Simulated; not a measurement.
# SrCd: a listed cell, distorted in several ways, part 2 of 2

A set of self-consistent runs on SrCd under moves of single atoms, further strains and shifts, swapped elements, distortions that keep the symmetry, to map its energy surface near the listed cell.

DFT PBEsol, scalar-relativistic, plane waves, PAW.

**5. One element swapped, cell strained: Sr → Be, first probe**

Against the listed cell: Be takes all sites of Sr, and lengths are scaled by 0.825 as a first guess of the size; strain xx, yy, zz, yz, xz, xy = -3.7, -3.7, -3.7, +0.0, +0.0, +0.0 %.

Contents of input.yaml:

```yaml
crystal:
  lattice:
    - [3.1797607324, 0.0, 0.0]
    - [0.0, 3.1797607324, 0.0]
    - [0.0, 0.0, 3.1797607324]
  atoms:
    - { symbol: Be, position: [0.5, 0.5, 0.5] }
    - { symbol: Cd, position: [0.0, 0.0, 0.0] }
basis:
  ecutwfc: 420
kpoints:
  mp_grid: { grid: [6, 6, 6] }
hamiltonian:
  xc: pbesol
scf:
  occupations: { method: gaussian, width: 0.1 }
output:
  forces: true
  stress: true
  eigenvalues: true
```

Run with:

```
dft run input.yaml --threads 1 --pin off --max-ram 1331MiB --backend cpu --events-out ev --progress --plain --runs-dir out
```

The log of the run, cut to the lines that bear on the results:

```text
Warning: RAYON_NUM_THREADS=1 ignored (pool sized by the plan → 1); use --threads N
[...]
Pseudopotentials: kind: paw
Pseudopotential: Be, paw, valence charge 2, recommended cutoff 420 eV (normal), Be.paw
Pseudopotential: Cd, paw, valence charge 20, recommended cutoff 420 eV (normal), Cd.paw
Functional definition: PBEsol
[...]
Crystal: 2 atoms, lattice volume = 32.150 Å³
Basis set: ecut = 420 eV, 619 PW (Γ), exchange–correlation on 48×48×48 points (8 copies of the dense FFT grid, shifted against one another)
Bands: 15, of which v1, the nominal top of the filled ones, is band 11 counted from 1 (10 counted from 0)
Symmetry: 48 space group operations
Space group: Pm-3m (ITA 221), of the structure as read, at distance tolerance 3.2e-5 Å
k-points: 20 of 216
[...]
SCF iter   1: F=—  HF=-8273.376334 eV  |F-HF|=—  |Δ(HF+E_count)|=         —  Δρ=4.42e-3  dr2=5.41e-3  ethr=1.77e-3  ⟨swp⟩=5.2  Hψ=1507  notcnv=0
[...]
SCF iter   6: F=-8273.374423 eV  HF=-8273.374423 eV  |F-HF|=2.48e-9  |Δ(HF+E_count)|=   3.41e-8  Δρ=3.37e-6  dr2=3.16e-9  ethr=1.86e-10  ⟨swp⟩=2.1  Hψ=1036  notcnv=0
[...]
SCF converged after 6 iterations
Free energy (F): -8273.374423 eV
[...]
E sigma→0 (E₀):  -8273.369941 eV
Entropy (-TS):   -0.008964 eV (-4.482 meV/atom)
Fermi energy:    12.209964 eV
[...]
--- Forces (eV/Å), atoms counted from 1 ---
  atom   1  Be     0.00000000    -0.00000000    -0.00000000
  atom   2  Cd    -0.00000000    -0.00000000    -0.00000000
[...]
--- Stress (GPa, compression-positive) ---
       -6.531030       0.000000       0.000000
        0.000000      -6.531030      -0.000000
        0.000000       0.000000      -6.531030
  P = ⅓ Tr σ = -6.5310 GPa (-65.310 kbar)
--- Band table (eV; the first three rows and the last of 20) ---
  k-point 0: bands = ["-91.1422", "-52.2088", "-52.2088", "-52.2088", "2.2784", "2.2784", "2.3544", "3.1759", "3.1759", "3.1759", "14.7597", "14.7597", "14.7597", "20.1123", "20.4575"]
[...]
```

Run time: 0.79 s. Hardware: 1 thread of an Arm CPU, shared host; peak memory 0.26 GiB.

**6. Substitution of an element, cell strained: Sr → Be**

input.yaml: that of step 5 with these lines changed.

```diff
@@ -11,3 +11,3 @@
 kpoints:
-  mp_grid: { grid: [6, 6, 6] }
+  mp_grid: { grid: [14, 14, 14] }
 hamiltonian:
@@ -20 +20,2 @@
   eigenvalues: true
+  populations: true
```

Run with:

```
dft run input.yaml --threads 1 --pin off --max-ram 1331MiB --backend cpu --events-out ev --progress --plain --runs-dir out
```

The log of the run, cut to the lines that bear on the results:

```text
Warning: RAYON_NUM_THREADS=1 ignored (pool sized by the plan → 1); use --threads N
[...]
Pseudopotentials: kind: paw
Pseudopotential: Be, paw, valence charge 2, recommended cutoff 420 eV (normal), Be.paw
Pseudopotential: Cd, paw, valence charge 20, recommended cutoff 420 eV (normal), Cd.paw
Functional definition: PBEsol
[...]
Crystal: 2 atoms, lattice volume = 32.150 Å³
Basis set: ecut = 420 eV, 619 PW (Γ), exchange–correlation on 48×48×48 points (8 copies of the dense FFT grid, shifted against one another)
Bands: 15, of which v1, the nominal top of the filled ones, is band 11 counted from 1 (10 counted from 0)
Symmetry: 48 space group operations
Space group: Pm-3m (ITA 221), of the structure as read, at distance tolerance 3.2e-5 Å
k-points: 120 of 2744
[...]
SCF iter   1: F=—  HF=-8273.377574 eV  |F-HF|=—  |Δ(HF+E_count)|=         —  Δρ=5.68e-3  dr2=9.26e-3  ethr=1.77e-3  ⟨swp⟩=5.1  Hψ=9066  notcnv=0
[...]
SCF converged after 6 iterations
Free energy (F): -8273.374327 eV
[...]
E sigma→0 (E₀):  -8273.373122 eV
Entropy (-TS):   -0.002410 eV (-1.205 meV/atom)
Fermi energy:    12.103238 eV
[...]
--- Forces (eV/Å), atoms counted from 1 ---
  atom   1  Be     0.00000000     0.00000000     0.00000000
  atom   2  Cd    -0.00000000     0.00000000     0.00000000
[...]
--- Stress (GPa, compression-positive) ---
       -7.924107       0.000000       0.000000
        0.000000      -7.924107       0.000000
        0.000000       0.000000      -7.924107
  P = ⅓ Tr σ = -7.9241 GPa (-79.241 kbar)
--- Band table (eV; the first three rows and the last of 120) ---
  k-point 0: bands = ["-91.1641", "-52.2284", "-52.2284", "-52.2284", "2.2697", "2.2697", "2.3534", "3.1624", "3.1624", "3.1624", "14.7523", "14.7523", "14.7523", "20.1053", "20.4558"]
[...]
--- Löwdin populations: 2 sites ---
  site symbol       q [e]
     0     Be      1.2470
     1     Cd     19.4133
  spilling = 0.060897 (of n_electrons = 22.000000)
```

It took 3.4 s on 1 thread of an Arm CPU, shared host; peak memory 0.32 GiB.

By site:

| atom | Löwdin electrons |
| --- | --- |
| Be1 | 1.25 |
| Cd2 | 19.41 |

The Löwdin counts miss 1.34 of the 22 electrons, which the atomic orbitals do not span, so they are no charges.

**7. A change within the space group**

The change: strain xx, yy, zz, yz, xz, xy = +3.7, +3.7, +3.7, +0.0, +0.0, +0.0 %.

Contents of input.yaml:

```yaml
crystal:
  lattice:
    - [4.15155133, 0.0, 0.0]
    - [0.0, 4.15155133, 0.0]
    - [0.0, 0.0, 4.15155133]
  atoms:
    - { symbol: Sr, position: [0.5, 0.5, 0.5] }
    - { symbol: Cd, position: [0.0, 0.0, 0.0] }
basis:
  ecutwfc: 420
kpoints:
  mp_grid: { grid: [10, 10, 10] }
hamiltonian:
  xc: pbesol
scf:
  occupations: { method: gaussian, width: 0.1 }
output:
  forces: true
  stress: true
  eigenvalues: true
```

Run with:

```
dft run input.yaml --threads 1 --pin off --max-ram 1331MiB --backend cpu --events-out ev --progress --plain --runs-dir out
```

The log of the run, cut to the lines that bear on the results:

```text
Warning: RAYON_NUM_THREADS=1 ignored (pool sized by the plan → 1); use --threads N
[...]
Pseudopotentials: kind: paw
Pseudopotential: Sr, paw, valence charge 10, recommended cutoff 420 eV (normal), Sr.paw
Pseudopotential: Cd, paw, valence charge 20, recommended cutoff 420 eV (normal), Cd.paw
Functional definition: PBEsol
[...]
Crystal: 2 atoms, lattice volume = 71.554 Å³
Basis set: ecut = 420 eV, 1365 PW (Γ), exchange–correlation on 60×60×60 points (8 copies of the dense FFT grid, shifted against one another)
Bands: 19, of which v1, the nominal top of the filled ones, is band 15 counted from 1 (14 counted from 0)
Symmetry: 48 space group operations
Space group: Pm-3m (ITA 221), of the structure as read, at distance tolerance 4.2e-5 Å
k-points: 56 of 1000
[...]
SCF iter   1: F=—  HF=-11676.834872 eV  |F-HF|=—  |Δ(HF+E_count)|=         —  Δρ=2.37e-3  dr2=2.93e-3  ethr=1.77e-3  ⟨swp⟩=6.0  Hψ=5556  notcnv=0
[...]
SCF iter   6: F=-11676.835852 eV  HF=-11676.835852 eV  |F-HF|=3.49e-10  |Δ(HF+E_count)|=   1.22e-7  Δρ=4.64e-6  dr2=1.18e-8  ethr=3.33e-10  ⟨swp⟩=7.3  Hψ=5117  notcnv=0
[...]
SCF converged after 6 iterations
Free energy (F): -11676.835852 eV
[...]
E sigma→0 (E₀):  -11676.832837 eV
Entropy (-TS):   -0.006031 eV (-3.016 meV/atom)
Fermi energy:    7.887160 eV
[...]
--- Forces (eV/Å), atoms counted from 1 ---
  atom   1  Sr    -0.00000000     0.00000000     0.00000000
  atom   2  Cd     0.00000000     0.00000000    -0.00000000
[...]
--- Stress (GPa, compression-positive) ---
       -2.698855       0.000000       0.000000
        0.000000      -2.698855       0.000000
        0.000000       0.000000      -2.698855
  P = ⅓ Tr σ = -2.6989 GPa (-26.989 kbar)
--- Band table (eV; the first three rows and the last of 56) ---
  k-point 0: bands = ["-94.5638", "-55.6376", "-55.6376", "-55.6376", "-28.0214", "-9.9763", "-9.9763", "-9.9763", "-0.5835", "-0.5835", "-0.4768", "-0.4768", "-0.4768", "2.4036", "9.2417", "9.2417", "11.5294", "11.5294", "11.5294"]
[...]
```

Wall time 3.5 s (1 thread of an Arm CPU, shared host); peak memory 0.35 GiB.

**8. A single atom displaced**

Against the listed cell: atom 1 (Sr) moved by 0.37 Å.

Contents of input.yaml:

```yaml
crystal:
  lattice:
    - [4.003, 0.0, 0.0]
    - [0.0, 4.003, 0.0]
    - [0.0, 0.0, 4.003]
  atoms:
    - { symbol: Sr, position: [0.4756632526, 0.4855008743, 0.4107069698] }
    - { symbol: Cd, position: [0.0, 0.0, 0.0] }
basis:
  ecutwfc: 420
kpoints:
  mp_grid: { grid: [10, 10, 10] }
hamiltonian:
  xc: pbesol
scf:
  occupations: { method: gaussian, width: 0.1 }
output:
  forces: true
  stress: true
  eigenvalues: true
  write_density: true
  write_potential: true
  elf: true
  volumetric_format: npy
```

Run with:

```
dft run input.yaml --threads 1 --pin off --max-ram 1331MiB --backend cpu --events-out ev --progress --plain --runs-dir out
```

The log of the run:

```text
Warning: RAYON_NUM_THREADS=1 ignored (pool sized by the plan → 1); use --threads N
Engine: dft, aarch64-unknown-linux-gnu
Pseudopotentials: kind: paw
Pseudopotential: Sr, paw, valence charge 10, recommended cutoff 420 eV (normal), Sr.paw
Pseudopotential: Cd, paw, valence charge 20, recommended cutoff 420 eV (normal), Cd.paw
Functional definition: PBEsol
  exchange = pbesol_x
  correlation = pbesol_c
Crystal: 2 atoms, lattice volume = 64.144 Å³
Basis set: ecut = 420 eV, 1237 PW (Γ), exchange–correlation on 54×54×54 points (8 copies of the dense FFT grid, shifted against one another)
Bands: 19, of which v1, the nominal top of the filled ones, is band 15 counted from 1 (14 counted from 0)
Symmetry: 1 space group operations
Space group: P1 (ITA 1), of the structure as read, at distance tolerance 4.0e-5 Å
k-points: 504 of 1000 (time reversal used)
Non-local potential: Sr, projectors of the file, l = 0: 3, l = 1: 2, l = 2: 2
Non-local potential: Cd, projectors of the file, l = 0: 3, l = 1: 2, l = 2: 2, l = 3: 1
PAW form: soft (Blöchl's): semilocal exchange-correlation on the pseudo side does not see the compensation charge
PAW frozen core: Sr, regenerated for the run's functional, and the local potential with it (the file was generated under x = pbe(κ = 0.804, μ = 0.2195149727645171), c = pbe(β = 0.06672455060314922))
PAW frozen core: Cd, regenerated for the run's functional, and the local potential with it (the file was generated under x = pbe(κ = 0.804, μ = 0.2195149727645171), c = pbe(β = 0.06672455060314922))
PAW one-centre angular grid: Sr, 110 points (default); XC on 64 Gauss nodes
PAW one-centre angular grid: Cd, 590 points (default); XC on 64 Gauss nodes
Initial density: superposition of atomic densities (neutral atoms: chi_scale 0, normalization atom), corrected by the library's trained network
Initial wavefunctions: pseudopotential atomic-orbital guess
Functional: x = pbesol(κ = 0.804, μ = 0.12345679012345678), c = pbesol(β = 0.046)
SCF iter   1: F=—  HF=-11676.776492 eV  |F-HF|=—  |Δ(HF+E_count)|=         —  Δρ=3.00e-3  dr2=4.67e-3  ethr=1.77e-3  ⟨swp⟩=6.1  Hψ=50500  notcnv=0
preconditioner: auto → Kerker (q_TF=auto, 2.404 Å⁻¹)  [metal: Δε(μ)=0.006 eV  Ē_g=12.452 eV  σ=0.100 eV  W_gap=0.03  n_scr=18 (ndim 8)  ℏωp=20.7 eV  f_vac=0.000  D(μ)=1.25/eV (n_scr^D=6)]
SCF iter   2: F=—  HF=-11676.777323 eV  |F-HF|=—  |Δ(HF+E_count)|=   8.31e-4  Δρ=1.05e-3  dr2=7.10e-4  ethr=1.56e-5  ⟨swp⟩=3.0  Hψ=23718  notcnv=0
SCF iter   3: F=—  HF=-11676.777174 eV  |F-HF|=—  |Δ(HF+E_count)|=   1.49e-4  Δρ=3.86e-4  dr2=1.11e-4  ethr=2.37e-6  ⟨swp⟩=2.0  Hψ=12429  notcnv=0
SCF iter   4: F=—  HF=-11676.777149 eV  |F-HF|=—  |Δ(HF+E_count)|=   2.47e-5  Δρ=9.94e-5  dr2=1.02e-5  ethr=3.70e-7  ⟨swp⟩=2.4  Hψ=16074  notcnv=0
SCF iter   5: F=—  HF=-11676.777143 eV  |F-HF|=—  |Δ(HF+E_count)|=   6.35e-6  Δρ=3.88e-5  dr2=1.21e-6  ethr=3.41e-8  ⟨swp⟩=2.2  Hψ=15673  notcnv=0
```

It took 62 s on 1 thread of an Arm CPU, shared host.

Time ran out before the run ended; nothing from it is used below.

**9. Summary of results**

What follows sums up all 2 parts.

```
step                                                case  energy (meV/atom)  pressure (GPa)  largest force (eV/Å)  gap on the mesh (eV)
   2                      a distortion of lower symmetry               +0.0            -1.8                  0.20                  0.00
   3                     a change within the space group              -21.5             0.9                  0.00                  0.00
   4                             a single atom displaced               +1.2            -0.1                  0.45                  0.00
   6  substitution of an element, cell strained: Sr → Be                n/a            -7.9                  0.00                  0.00
   7                     a change within the space group              +15.6            -2.7                  0.00                  0.00
   8                             a single atom displaced            timeout
```

Energies are counted from step 2, with the smearing taken to zero. Other atoms or functionals have another zero of energy (n/a). A gap of 0.00 means none on the mesh at this level.

**Reading.** Among the distorted cells of the listed formula and level the largest force, 0.45 eV/Å, comes in step 4, shared by 2 atoms. The pressure is 0.9 GPa in the smallest cell and -2.7 GPa in the largest; between them shape and moved atoms count too. The distorted cells of the listed formula and level show no gap on the mesh.
